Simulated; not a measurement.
# Ti5Al2C3: one candidate structure, part 2 of 2

Aim: relax Ti5Al2C3 from this start, structure listed in a database for this formula (R-3m, No. 166), and see where it ends.

DFT PBE, scalar-relativistic, plane waves, PAW.

### Step 3. The relaxation

input.yaml

```yaml
crystal:
  lattice:
    - [1.5365681492, 0.8871380346, 16.2062720596]
    - [-1.5365681492, 0.8871380346, 16.2062720596]
    - [0.0, -1.7742760691, 16.2062720596]
  atoms:
    - { symbol: Ti, position: [0.5, 0.5, 0.5] }
    - { symbol: Ti, position: [0.784806, 0.784806, 0.784806] }
    - { symbol: Ti, position: [0.690151, 0.690151, 0.690151] }
    - { symbol: Ti, position: [0.309849, 0.309849, 0.309849] }
    - { symbol: Ti, position: [0.215194, 0.215194, 0.215194] }
    - { symbol: Al, position: [0.596098, 0.596098, 0.596098] }
    - { symbol: Al, position: [0.403902, 0.403902, 0.403902] }
    - { symbol: C, position: [0.860022, 0.860022, 0.860022] }
    - { symbol: C, position: [0.139978, 0.139978, 0.139978] }
    - { symbol: C, position: [0.0, 0.0, 0.0] }
basis:
  ecutwfc: 420
kpoints:
  mp_grid: { grid: [12, 12, 12] }
hamiltonian:
  xc: pbe
scf:
  occupations: { method: gaussian, width: 0.1 }
output:
  forces: true
  stress: true
  eigenvalues: true
relax:
  adjacent_minimum: "off"
  f_tol: 0.01
  max_steps: 80
  cell: { stress_tol: 0.05 }
```

On the command line:

```
> dft run input.yaml --threads 1 --pin off --max-ram 2560MiB --backend cpu --events-out ev --progress --plain --runs-dir out
```

What it wrote:

```text
Warning: RAYON_NUM_THREADS=1 ignored (pool sized by the plan → 1); use --threads N
basis.fft_grid_basis auto: the FFT boxes are laid along the combinations [[1, 0, -1], [0, 1, -1], [0, 0, 1]] of the cell's own vectors, 3.073, 3.073 and 16.303 Å long. The dense box has 24×24×120 points. Along the cell's own vectors, as sized, it would have 120×120×120, 25.00 times as many. Of the 12 symmetry operations that the crystal satisfies within crystal.symmetry.tolerance (time reversal apart; of a slab, those that keep its plane) the dense box along the cell's own vectors carries 12, and the one as laid loses 8 of those. basis.fft_grid_basis: typed keeps the cell's own vectors: state it where this run's energies or levels are differenced outside the engine with another run's, or held beside a run that keeps those vectors.
Engine: dft, aarch64-unknown-linux-gnu
Pseudopotentials: kind: paw
Pseudopotential: Ti, paw, valence charge 12, recommended cutoff 420 eV (normal), Ti.paw
Pseudopotential: Al, paw, valence charge 3, recommended cutoff 420 eV (normal), Al.paw
Pseudopotential: C, paw, valence charge 4, recommended cutoff 420 eV (normal), C.paw
Functional definition: PBE
  parameter kappa = 0.804
  parameter beta = 0.06672455060314922
  exchange = pbe_x(kappa = kappa, mu = beta*pi^2/3)
  correlation = pbe_c(beta = beta)
Crystal: 10 atoms, lattice volume = 132.549 Å³
Basis set: ecut = 420 eV, 2575 PW (Γ), FFT grids on a1−a3, a2−a3, a3, exchange–correlation on 48×48×240 points (8 copies of the dense FFT grid, shifted against one another)
Bands: 49, of which v1, the nominal top of the filled ones, is band 39 counted from 1 (38 counted from 0)
Symmetry: 12 space group operations
Space group: R-3m (ITA 166), of the structure as read, at distance tolerance 5.1e-5 Å
k-points: 189 of 1728
Non-local potential: Ti, projectors of the file, l = 0: 3, l = 1: 2, l = 2: 3, l = 3: 1
Non-local potential: Al, projectors of the file, l = 0: 2, l = 1: 2, l = 2: 1
Non-local potential: C, projectors of the file, l = 0: 2, l = 1: 2, l = 2: 1
PAW form: soft (Blöchl's): semilocal exchange-correlation on the pseudo side does not see the compensation charge
PAW one-centre angular grid: Ti, 590 points (default); XC on 64 Gauss nodes
PAW one-centre angular grid: Al, 110 points (default); XC on 64 Gauss nodes
PAW one-centre angular grid: C, 110 points (default); XC on 64 Gauss nodes
Initial density: superposition of atomic densities (neutral atoms: chi_scale 0, normalization atom), corrected by the library's trained network
Initial wavefunctions: pseudopotential atomic-orbital guess
Functional: x = pbe(κ = 0.804, μ = 0.2195149727645171), c = pbe(β = 0.06672455060314922)
SCF iter   1: F=—  HF=-14333.712432 eV  |F-HF|=—  |Δ(HF+E_count)|=         —  Δρ=3.34e-3  dr2=2.82e-2  ethr=1.77e-3  ⟨swp⟩=5.1  Hψ=36653  notcnv=0  defer=16
preconditioner: auto → Kerker (q_TF=auto, 2.498 Å⁻¹)  [metal: Δε(μ)=0.002 eV  Ē_g=5.684 eV  σ=0.100 eV  W_gap=0.01  n_scr=36 (ndim 8)  ℏωp=19.9 eV  f_vac=0.000  D(μ)=3.98/eV (n_scr^D=12)]
SCF iter   2: F=—  HF=-14333.709241 eV  |F-HF|=—  |Δ(HF+E_count)|=   3.19e-3  Δρ=1.45e-3  dr2=8.78e-3  ethr=3.62e-5  ⟨swp⟩=2.0  Hψ=11675  notcnv=0  defer=16
SCF iter   3: F=—  HF=-14333.708677 eV  |F-HF|=—  |Δ(HF+E_count)|=   5.64e-4  Δρ=4.45e-4  dr2=1.67e-3  ethr=1.13e-5  ⟨swp⟩=1.9  Hψ=8936  notcnv=0  defer=16
SCF iter   4: F=—  HF=-14333.708572 eV  |F-HF|=—  |Δ(HF+E_count)|=   1.05e-4  Δρ=1.60e-4  dr2=3.04e-4  ethr=2.14e-6  ⟨swp⟩=1.7  Hψ=9128  notcnv=0  defer=16
SCF iter   5: F=—  HF=-14333.708553 eV  |F-HF|=—  |Δ(HF+E_count)|=   1.83e-5  Δρ=5.68e-5  dr2=3.35e-5  ethr=3.89e-7  ⟨swp⟩=2.0  Hψ=9868  notcnv=0  defer=16
SCF iter   6: F=—  HF=-14333.708473 eV  |F-HF|=—  |Δ(HF+E_count)|=   8.03e-5  Δρ=2.19e-5  dr2=1.97e-6  ethr=4.30e-8  ⟨swp⟩=1.7  Hψ=9033  notcnv=0  defer=16
SCF iter   7: F=—  HF=-14333.708473 eV  |F-HF|=—  |Δ(HF+E_count)|=   1.15e-7  Δρ=7.33e-6  dr2=3.57e-7  ethr=2.52e-9  ⟨swp⟩=2.0  Hψ=11386  notcnv=0  defer=16
SCF iter   8: F=-14333.708473 eV  HF=-14333.708473 eV  |F-HF|=1.03e-8  |Δ(HF+E_count)|=   1.95e-8  Δρ=2.09e-6  dr2=1.36e-8  ethr=1.28e-10  ⟨swp⟩=9.6  Hψ=34004  notcnv=0
SCF 1 converged in 8 iterations: F = -14333.708473 eV  dr2 = 1.36e-8
relax step   1: F+E_penalty+E_count = -14333.70847293 eV  Δ(F+E_penalty+E_count) = +0.000e0 eV  max|allowed force component| = 1.717e-1 eV/Å  Δτ_max = 0.0000 Å  P = +0.356 GPa  Ω = 132.549 Å³  (8 SCF iters, dr2 threshold 1.00e-7 eV, accepted)
Crystal: 10 atoms, lattice volume = 132.365 Å³
Basis set: ecut = 420 eV, 2563 PW (Γ), FFT grids on a1−a3, a2−a3, a3, exchange–correlation on 48×48×240 points (8 copies of the dense FFT grid, shifted against one another)
Initial density: handed on by an earlier stage of this run
Initial wavefunctions: those handed on with the density
iter 1 solved again at ethr=4.05e-5 eV; its pass at ethr=3.10e-3 eV (dr2=3.16e-2 eV) is discarded
SCF iter   1: F=—  HF=-14333.712215 eV  |F-HF|=—  |Δ(HF+E_count)|=         —  Δρ=1.58e-3  dr2=3.07e-2  ethr=4.05e-5  ⟨swp⟩=1.2  Hψ=34467  notcnv=0
preconditioner: auto → Kerker (q_TF=auto, 2.498 Å⁻¹)  [metal: Δε(μ)=0.006 eV  Ē_g=5.659 eV  σ=0.100 eV  W_gap=0.04  n_scr=36 (ndim 8)  ℏωp=19.9 eV  f_vac=0.000  D(μ)=3.96/eV (n_scr^D=12)]
SCF iter   2: F=—  HF=-14333.711031 eV  |F-HF|=—  |Δ(HF+E_count)|=   1.18e-3  Δρ=8.50e-4  dr2=1.39e-2  ethr=3.93e-5  ⟨swp⟩=1.0  Hψ=9261  notcnv=0
SCF iter   3: F=—  HF=-14333.710197 eV  |F-HF|=—  |Δ(HF+E_count)|=   8.34e-4  Δρ=1.79e-4  dr2=7.34e-4  ethr=1.78e-5  ⟨swp⟩=1.3  Hψ=9327  notcnv=0
SCF iter   4: F=—  HF=-14333.710073 eV  |F-HF|=—  |Δ(HF+E_count)|=   1.24e-4  Δρ=6.22e-5  dr2=3.22e-5  ethr=9.41e-7  ⟨swp⟩=1.1  Hψ=9273  notcnv=0
SCF iter   5: F=—  HF=-14333.710073 eV  |F-HF|=—  |Δ(HF+E_count)|=   1.25e-7  Δρ=3.14e-5  dr2=5.42e-6  ethr=4.13e-8  ⟨swp⟩=2.0  Hψ=11938  notcnv=0
SCF iter   6: F=-14333.710072 eV  HF=-14333.710073 eV  |F-HF|=4.79e-7  |Δ(HF+E_count)|=   2.89e-7  Δρ=7.93e-6  dr2=5.27e-7  ethr=1.28e-9  ⟨swp⟩=8.3  Hψ=37319  notcnv=0
SCF 2 converged in 6 iterations: F = -14333.710072 eV  dr2 = 5.27e-7
relax step   2: F+E_penalty+E_count = -14333.71007208 eV  Δ(F+E_penalty+E_count) = -1.599e-3 eV  max|allowed force component| = 7.263e-2 eV/Å  Δτ_max = 0.0127 Å  P = +0.212 GPa  Ω = 132.365 Å³  energy of the carried Pulay correction = +1.603e-4 eV  (6 SCF iters, dr2 threshold 1.00e-6 eV, accepted)
Crystal: 10 atoms, lattice volume = 132.632 Å³
iter 1 solved again at ethr=3.05e-6 eV; its pass at ethr=3.10e-3 eV (dr2=2.38e-3 eV) is discarded
SCF iter   1: F=—  HF=-14333.710731 eV  |F-HF|=—  |Δ(HF+E_count)|=         —  Δρ=5.93e-4  dr2=2.39e-3  ethr=3.05e-6  ⟨swp⟩=1.2  Hψ=34329  notcnv=0
preconditioner: auto → Kerker (q_TF=auto, 2.497 Å⁻¹)  [metal: Δε(μ)=0.009 eV  Ē_g=5.657 eV  σ=0.100 eV  W_gap=0.05  n_scr=36 (ndim 8)  ℏωp=19.9 eV  f_vac=0.000  D(μ)=4.09/eV (n_scr^D=12)]
SCF iter   2: F=—  HF=-14333.710612 eV  |F-HF|=—  |Δ(HF+E_count)|=   1.19e-4  Δρ=2.81e-4  dr2=8.50e-4  ethr=3.05e-6  ⟨swp⟩=1.1  Hψ=9276  notcnv=0
SCF iter   3: F=—  HF=-14333.710553 eV  |F-HF|=—  |Δ(HF+E_count)|=   5.87e-5  Δρ=7.60e-5  dr2=8.29e-5  ethr=1.09e-6  ⟨swp⟩=1.7  Hψ=9655  notcnv=0
SCF iter   4: F=—  HF=-14333.710467 eV  |F-HF|=—  |Δ(HF+E_count)|=   8.58e-5  Δρ=3.23e-5  dr2=1.32e-5  ethr=1.06e-7  ⟨swp⟩=1.1  Hψ=9277  notcnv=0
SCF iter   5: F=—  HF=-14333.710467 eV  |F-HF|=—  |Δ(HF+E_count)|=   7.84e-7  Δρ=1.34e-5  dr2=1.31e-6  ethr=1.69e-8  ⟨swp⟩=2.0  Hψ=11106  notcnv=0
SCF iter   6: F=-14333.710466 eV  HF=-14333.710467 eV  |F-HF|=7.66e-8  |Δ(HF+E_count)|=   6.96e-8  Δρ=4.03e-6  dr2=8.69e-8  ethr=4.23e-10  ⟨swp⟩=7.2  Hψ=34029  notcnv=0
SCF 3 converged in 6 iterations: F = -14333.710466 eV  dr2 = 8.69e-8
relax step   3: F+E_penalty+E_count = -14333.71046648 eV  Δ(F+E_penalty+E_count) = -3.944e-4 eV  max|allowed force component| = 8.530e-3 eV/Å  Δτ_max = 0.0046 Å  P = -0.055 GPa  Ω = 132.632 Å³  energy of the carried Pulay correction = -7.177e-5 eV  (6 SCF iters, dr2 threshold 3.30e-7 eV, accepted)
Crystal: 10 atoms, lattice volume = 132.600 Å³
iter 1 solved again at ethr=7.83e-8 eV; its pass at ethr=3.10e-3 eV (dr2=6.11e-5 eV) is discarded
SCF iter   1: F=—  HF=-14333.710604 eV  |F-HF|=—  |Δ(HF+E_count)|=         —  Δρ=1.04e-4  dr2=6.06e-5  ethr=7.83e-8  ⟨swp⟩=2.6  Hψ=40962  notcnv=0
preconditioner: auto → Kerker (q_TF=auto, 2.497 Å⁻¹)  [metal: Δε(μ)=0.009 eV  Ē_g=5.660 eV  σ=0.100 eV  W_gap=0.05  n_scr=36 (ndim 8)  ℏωp=19.9 eV  f_vac=0.000  D(μ)=4.06/eV (n_scr^D=12)]
SCF iter   2: F=—  HF=-14333.710612 eV  |F-HF|=—  |Δ(HF+E_count)|=   8.36e-6  Δρ=4.10e-5  dr2=2.04e-5  ethr=7.77e-8  ⟨swp⟩=1.3  Hψ=9395  notcnv=0
SCF iter   3: F=—  HF=-14333.710596 eV  |F-HF|=—  |Δ(HF+E_count)|=   1.57e-5  Δρ=1.81e-5  dr2=4.18e-6  ethr=2.62e-8  ⟨swp⟩=1.0  Hψ=9261  notcnv=0
SCF iter   4: F=—  HF=-14333.710522 eV  |F-HF|=—  |Δ(HF+E_count)|=   7.44e-5  Δρ=7.44e-6  dr2=4.83e-7  ethr=5.36e-9  ⟨swp⟩=2.0  Hψ=10578  notcnv=0
SCF iter   5: F=—  HF=-14333.710522 eV  |F-HF|=—  |Δ(HF+E_count)|=   3.75e-8  Δρ=2.91e-6  dr2=2.58e-8  ethr=6.19e-10  ⟨swp⟩=2.0  Hψ=11472  notcnv=0
SCF iter   6: F=-14333.710522 eV  HF=-14333.710522 eV  |F-HF|=1.86e-9  |Δ(HF+E_count)|=   2.70e-9  Δρ=7.13e-7  dr2=2.09e-9  ethr=2.52e-11  ⟨swp⟩=4.0  Hψ=26761  notcnv=0
SCF 4 converged in 6 iterations: F = -14333.710522 eV  dr2 = 2.09e-9
relax step   4: F+E_penalty+E_count = -14333.71052187 eV  Δ(F+E_penalty+E_count) = -5.539e-5 eV  max|allowed force component| = 2.226e-3 eV/Å  Δτ_max = 0.0007 Å  P = -0.002 GPa  Ω = 132.600 Å³  energy of the carried Pulay correction = -4.368e-5 eV  (6 SCF iters, dr2 threshold 1.97e-8 eV, accepted)
Initial wavefunctions: pseudopotential atomic-orbital guess (no wavefunctions were taken with the density)
iter 1 solved again at ethr=8.85e-8 eV; its pass at ethr=3.10e-3 eV (dr2=6.90e-5 eV) is discarded
SCF iter   1: F=—  HF=-14333.710635 eV  |F-HF|=—  |Δ(HF+E_count)|=         —  Δρ=2.15e-5  dr2=1.69e-8  ethr=8.85e-8  ⟨swp⟩=3.2  Hψ=57201  notcnv=0
eigensolver tolerance schedule: the retry pair's looser diagonalisation over-reported the residual by 4084.10 of it (diagonalisation noise at 0.13 of the residual, at the tolerance the schedule requests for it); recorded, not acted on — ethr = c·dr2/N_el stays at c = 1.0e-1
preconditioner: auto → Kerker (q_TF=auto, 2.497 Å⁻¹)  [metal: Δε(μ)=0.009 eV  Ē_g=5.659 eV  σ=0.100 eV  W_gap=0.05  n_scr=36 (ndim 8)  ℏωp=19.9 eV  f_vac=0.000  D(μ)=4.07/eV (n_scr^D=12)]
SCF iter   2: F=—  HF=-14333.710559 eV  |F-HF|=—  |Δ(HF+E_count)|=   7.58e-5  Δρ=1.09e-5  dr2=4.53e-9  ethr=2.17e-11  ⟨swp⟩=2.9  Hψ=18440  notcnv=0
SCF iter   3: F=—  HF=-14333.710560 eV  |F-HF|=—  |Δ(HF+E_count)|=   4.45e-7  Δρ=1.22e-6  dr2=4.93e-10  ethr=5.80e-12  ⟨swp⟩=1.0  Hψ=9261  notcnv=0
SCF iter   4: F=—  HF=-14333.710560 eV  |F-HF|=—  |Δ(HF+E_count)|=   5.30e-9  Δρ=1.37e-7  dr2=2.11e-10  ethr=1.00e-12  ⟨swp⟩=2.0  Hψ=10702  notcnv=0
iter 5 did not close the SCF: its close was put off for the readings that it lacked (scf_convergence_deferred on its scf_iter line)
SCF iter   5: F=-14333.710560 eV  HF=-14333.710560 eV  |F-HF|=4.00e-11  |Δ(HF+E_count)|=  3.64e-12  Δρ=9.75e-8  dr2=5.91e-11  ethr=1.00e-12  ⟨swp⟩=1.0  Hψ=9261  notcnv=0
iter 6 did not close the SCF: its close was put off for the readings that it lacked (scf_convergence_deferred on its scf_iter line)
SCF iter   6: F=-14333.710560 eV  HF=-14333.710560 eV  |F-HF|=0.00e0  |Δ(HF+E_count)|=  1.46e-11  Δρ=4.02e-8  dr2=2.81e-12  ethr=1.00e-12  ⟨swp⟩=1.0  Hψ=9261  notcnv=0
iter 7 did not close the SCF: its close was put off for the readings that it lacked (scf_convergence_deferred on its scf_iter line)
SCF iter   7: F=-14333.710560 eV  HF=-14333.710560 eV  |F-HF|=7.28e-12  |Δ(HF+E_count)|=  3.64e-12  Δρ=1.27e-8  dr2=2.14e-13  ethr=1.00e-12  ⟨swp⟩=1.0  Hψ=9261  notcnv=0
iter 8 did not close the SCF: its close was put off for the readings that it lacked (scf_convergence_deferred on its scf_iter line)
SCF iter   8: F=-14333.710560 eV  HF=-14333.710560 eV  |F-HF|=3.64e-12  |Δ(HF+E_count)|=    0.00e0  Δρ=7.25e-9  dr2=8.32e-14  ethr=1.00e-12  ⟨swp⟩=1.0  Hψ=9261  notcnv=0
SCF iter   9: F=-14333.710560 eV  HF=-14333.710560 eV  |F-HF|=0.00e0  |Δ(HF+E_count)|=  3.64e-12  Δρ=1.85e-9  dr2=4.52e-15  ethr=1.00e-12  ⟨swp⟩=2.4  Hψ=21100  notcnv=0
SCF 5 converged in 9 iterations: F = -14333.710560 eV  dr2 = 4.52e-15
relax step   5: F+E_penalty+E_count = -14333.71055964 eV  Δ(F+E_penalty+E_count) = -3.778e-5 eV  max|allowed force component| = 2.194e-3 eV/Å  Δτ_max = 0.0000 Å  P = -0.002 GPa  Ω = 132.600 Å³  stress off target by 4.92e-3 GPa  SCF on the basis re-selected at this cell (its energy is not comparable with the rows above)  (9 SCF iters)
basis re-selected at this cell: Δ(F+E_penalty+E_count) = -3.778e-5 eV, ΔP = +0.000 GPa vs the last step (what re-selecting the basis moved, of the pressure what is left beyond the Pulay correction that the steps carried, after the strain that the cell walked since its last selection, with what the two solves' SCF thresholds leave and, on support functions, any second-order correction that the steps lacked; it is no measure of the basis error at this ecutwfc). This SCF's stress stands 4.92e-3 GPa from its target on what of the cell is left free (relax.cell.stress_tol is 5.00e-2 GPa) and its largest allowed force component is 2.19e-3 eV/Å (relax.f_tol is 1.00e-2 eV/Å): within both
SCF converged after 9 iterations
Free energy (F): -14333.710560 eV
Harris-Foulkes:  -14333.710560 eV  (|F-HF|=0.00e0)
Internal energy: -14333.690189 eV  (E = F + TS)
E sigma→0 (E₀):  -14333.700374 eV
Entropy (-TS):   -0.020371 eV (-2.037 meV/atom)
Fermi energy:    11.891653 eV
--- Per-component energies (eV) ---
  E_band       = -768.259675
  E_kinetic    = 1678.231084
  E_local      = -7598.587797  (includes V_loc(G=0)·N_el)
  E_nonlocal   = 132.560879
  E_hartree    = 3374.611368
  E_xc         = -716.941275
  E_vxc        = -854.483346  (∫ρ·V_xc dr)
  E_paw        = -6466.059446  (= ΣΔE_a)
  E_vpaw       = -875.203877  (= ΣTr[D̂ρ^β])
  E_aug_tail   = 0.000650  (compensation charges beyond the density's cutoff)
  E_ewald      = -4737.505651
  E_smearing   = -0.020371  (= −TS)
  E_closure    = -0.000000  (closes the sum)
  Σ components = -14333.710560   (vs F -14333.710560, Δ=0.00e0)
--- Forces (eV/Å), atoms counted from 1 ---
  atom   1  Ti     0.00000000    -0.00000000     0.00000000
  atom   2  Ti     0.00000000    -0.00000000    -0.00219440
  atom   3  Ti     0.00000000    -0.00000000    -0.00170037
  atom   4  Ti     0.00000000     0.00000000     0.00170037
  atom   5  Ti     0.00000000     0.00000000     0.00219440
  atom   6  Al     0.00000000    -0.00000000    -0.00080537
  atom   7  Al     0.00000000     0.00000000     0.00080537
  atom   8  C      0.00000000    -0.00000000    -0.00128929
  atom   9  C      0.00000000     0.00000000     0.00128929
  atom  10  C      0.00000000    -0.00000000     0.00000000
  max |Σ_I F_I| component: 6.51e-19 eV/Å
--- Stress (GPa, compression-positive) ---
       -0.000428       0.000000       0.000000
        0.000000      -0.000428      -0.000000
        0.000000      -0.000000      -0.004924
  P = ⅓ Tr σ = -0.0019 GPa (-0.019 kbar)
--- Band table (eV; the first three rows and the last of 189) ---
  k-point 0: bands = ["-44.7003", "-44.6566", "-44.6317", "-44.6095", "-44.5859", "-21.2300", "-21.1823", "-20.9897", "-20.8038", "-20.7805", "-20.7805", "-20.7730", "-20.7206", "-20.7206", "-20.7190", "-20.7190", "-20.7083", "-20.7083", "-20.6689", "-20.6689", "0.0982", "0.7569", "1.5221", "4.2318", "4.3475", "6.5968", "6.9958", "8.9591", "9.1986", "9.1986", "9.5976", "9.5976", "9.8661", "10.4069", "10.4069", "10.6925", "12.4253", "12.6147", "12.6147", "12.6252", "12.8038", "12.8038", "13.6307", "13.6307", "13.7081", "13.7081", "13.7272", "13.7272", "14.5467"]
  k-point 1: bands = ["-44.6962", "-44.6525", "-44.6287", "-44.6074", "-44.5840", "-21.2209", "-21.1755", "-20.9921", "-20.8141", "-20.8024", "-20.7889", "-20.7830", "-20.7361", "-20.7350", "-20.7280", "-20.7277", "-20.7261", "-20.7108", "-20.6886", "-20.6709", "0.2154", "0.8495", "1.5798", "4.3554", "4.4714", "6.7329", "7.1277", "8.7442", "9.2432", "9.2498", "9.3833", "9.6164", "9.8821", "10.3291", "10.3782", "10.6988", "12.3837", "12.4451", "12.6131", "12.6870", "12.7066", "12.8895", "13.2928", "13.5009", "13.5306", "13.6700", "13.8300", "13.8808", "14.5957"]
  k-point 2: bands = ["-44.6849", "-44.6412", "-44.6203", "-44.6019", "-44.5788", "-21.1962", "-21.1575", "-21.0066", "-20.8583", "-20.8574", "-20.8242", "-20.8109", "-20.7883", "-20.7645", "-20.7532", "-20.7498", "-20.7410", "-20.7393", "-20.7186", "-20.6778", "0.5469", "1.1036", "1.7271", "4.7270", "4.8368", "7.1091", "7.4827", "8.4957", "8.7373", "9.3354", "9.3432", "9.5420", "9.6496", "10.2940", "10.3953", "10.7513", "11.9101", "12.0963", "12.3597", "12.8010", "12.8381", "12.9667", "13.1017", "13.2988", "13.5537", "13.7189", "13.8315", "13.9556", "14.6838"]
  k-point 188: bands = ["-44.7003", "-44.6566", "-44.6317", "-44.6095", "-44.5859", "-21.2300", "-21.1823", "-20.9897", "-20.8038", "-20.7805", "-20.7805", "-20.7731", "-20.7206", "-20.7206", "-20.7190", "-20.7190", "-20.7083", "-20.7083", "-20.6689", "-20.6689", "0.0986", "0.7547", "1.5255", "4.1256", "4.4787", "6.4057", "7.2396", "8.7398", "9.1986", "9.1986", "9.5976", "9.5976", "10.3351", "10.3419", "10.4069", "10.4069", "12.5028", "12.5684", "12.6149", "12.6149", "12.8034", "12.8034", "13.6335", "13.6335", "13.6963", "13.6963", "13.7370", "13.7370", "14.5425"]
--- Relaxed structure (4 steps of the walk, 4 accepted, 1 SCFs on fresh bases) ---
  F+E_penalty+E_count = -14333.71055964 eV   max|allowed force component| = 2.194e-3 eV/Å   (the final SCF, on the basis selected at the relaxed cell)
  cell:  # Å, volume = 132.5995 Å³
    - [1.536952096808461, 0.8873597068405952, 16.204316478117647]
    - [-1.536952096808461, 0.8873597068405952, 16.204316478117647]
    - [-8.078065722133412e-35, -1.7747194136311855, 16.204316478120383]
  atoms:
    - { symbol: Ti, position: [0.5, 0.5, 0.5] }
    - { symbol: Ti, position: [0.7846217765764691, 0.7846217765764691, 0.7846217765764691] }
    - { symbol: Ti, position: [0.6902067760509029, 0.6902067760509029, 0.6902067760509029] }
    - { symbol: Ti, position: [0.30979322394909714, 0.30979322394909714, 0.30979322394909714] }
    - { symbol: Ti, position: [0.21537822342353097, 0.21537822342353097, 0.215378223423531] }
    - { symbol: Al, position: [0.5961124744009739, 0.5961124744009739, 0.5961124744009739] }
    - { symbol: Al, position: [0.40388752559902613, 0.40388752559902613, 0.4038875255990261] }
    - { symbol: C, position: [0.8599649494700234, 0.8599649494700234, 0.8599649494700236] }
    - { symbol: C, position: [0.14003505052997647, 0.14003505052997647, 0.14003505052997647] }
    - { symbol: C, position: [-1.271103015017855e-20, -1.2711030150178514e-20, -1.2711030150303392e-20] }
```

It took 5.1 min on 1 thread of Arm Neoverse V2, shared host; peak memory 1 GiB.

The steps of the relaxation:

```
step  E - E(step 1) (eV/cell)  largest force component (eV/Å)  pressure (GPa)  volume (Å³)
   1                   0.0000                          0.1717            0.36       132.55
   2                  -0.0016                          0.0726            0.21       132.37
   3                  -0.0020                          0.0085           -0.06       132.63
   4                  -0.0020                          0.0022            0.00       132.60
   5                  -0.0021                          0.0022            0.00       132.60
```

Step 1 is the start. Step 5 repeats the geometry before it on a plane-wave basis chosen anew for that cell, so its energy need not be comparable with the rows above.

Lengths and angles in the start's conventional setting:

|  | before | after | change |
| --- | --- | --- | --- |
| a (Å) | 3.073 | 3.074 | 0.0 % |
| b (Å) | 3.073 | 3.074 | 0.0 % |
| c (Å) | 48.619 | 48.613 | 0.0 % |
| volume (Å³/atom) | 13.25 | 13.26 | 0.0 % |
| shortest distance (Å) | 2.068 | 2.074 | +0.3 % |
| space group (0.01 Å) | R-3m | R-3m | same |

Forces and stress were held to the start's 12 operations: a distortion of lower symmetry was not tested.

### Step 4. Results

This closing draws on all 2 parts. Changes of volume or cell count from the first structure of part 1.

Formation energies count from the elements, computed with the same settings in runs not shown here.

```
                          quantity                                                                        value
               cell (conventional)  a = 3.074 Å, b = 3.074 Å, c = 48.613 Å, α = 90.00°, β = 90.00°, γ = 120.00°
                       space group                                                               R-3m (No. 166)
                            volume                                                                13.26 Å³/atom
                   gap on the mesh                                                                 none (metal)
formation energy from the elements                                                               -0.753 eV/atom
```

**Reading.** The space group stayed R-3m, and from the first guess the volume went from 13.25 to 13.26 Å³/atom. With -0.75 eV/atom it lies under the elements, which doesn't yet make it stable against other compounds of them.
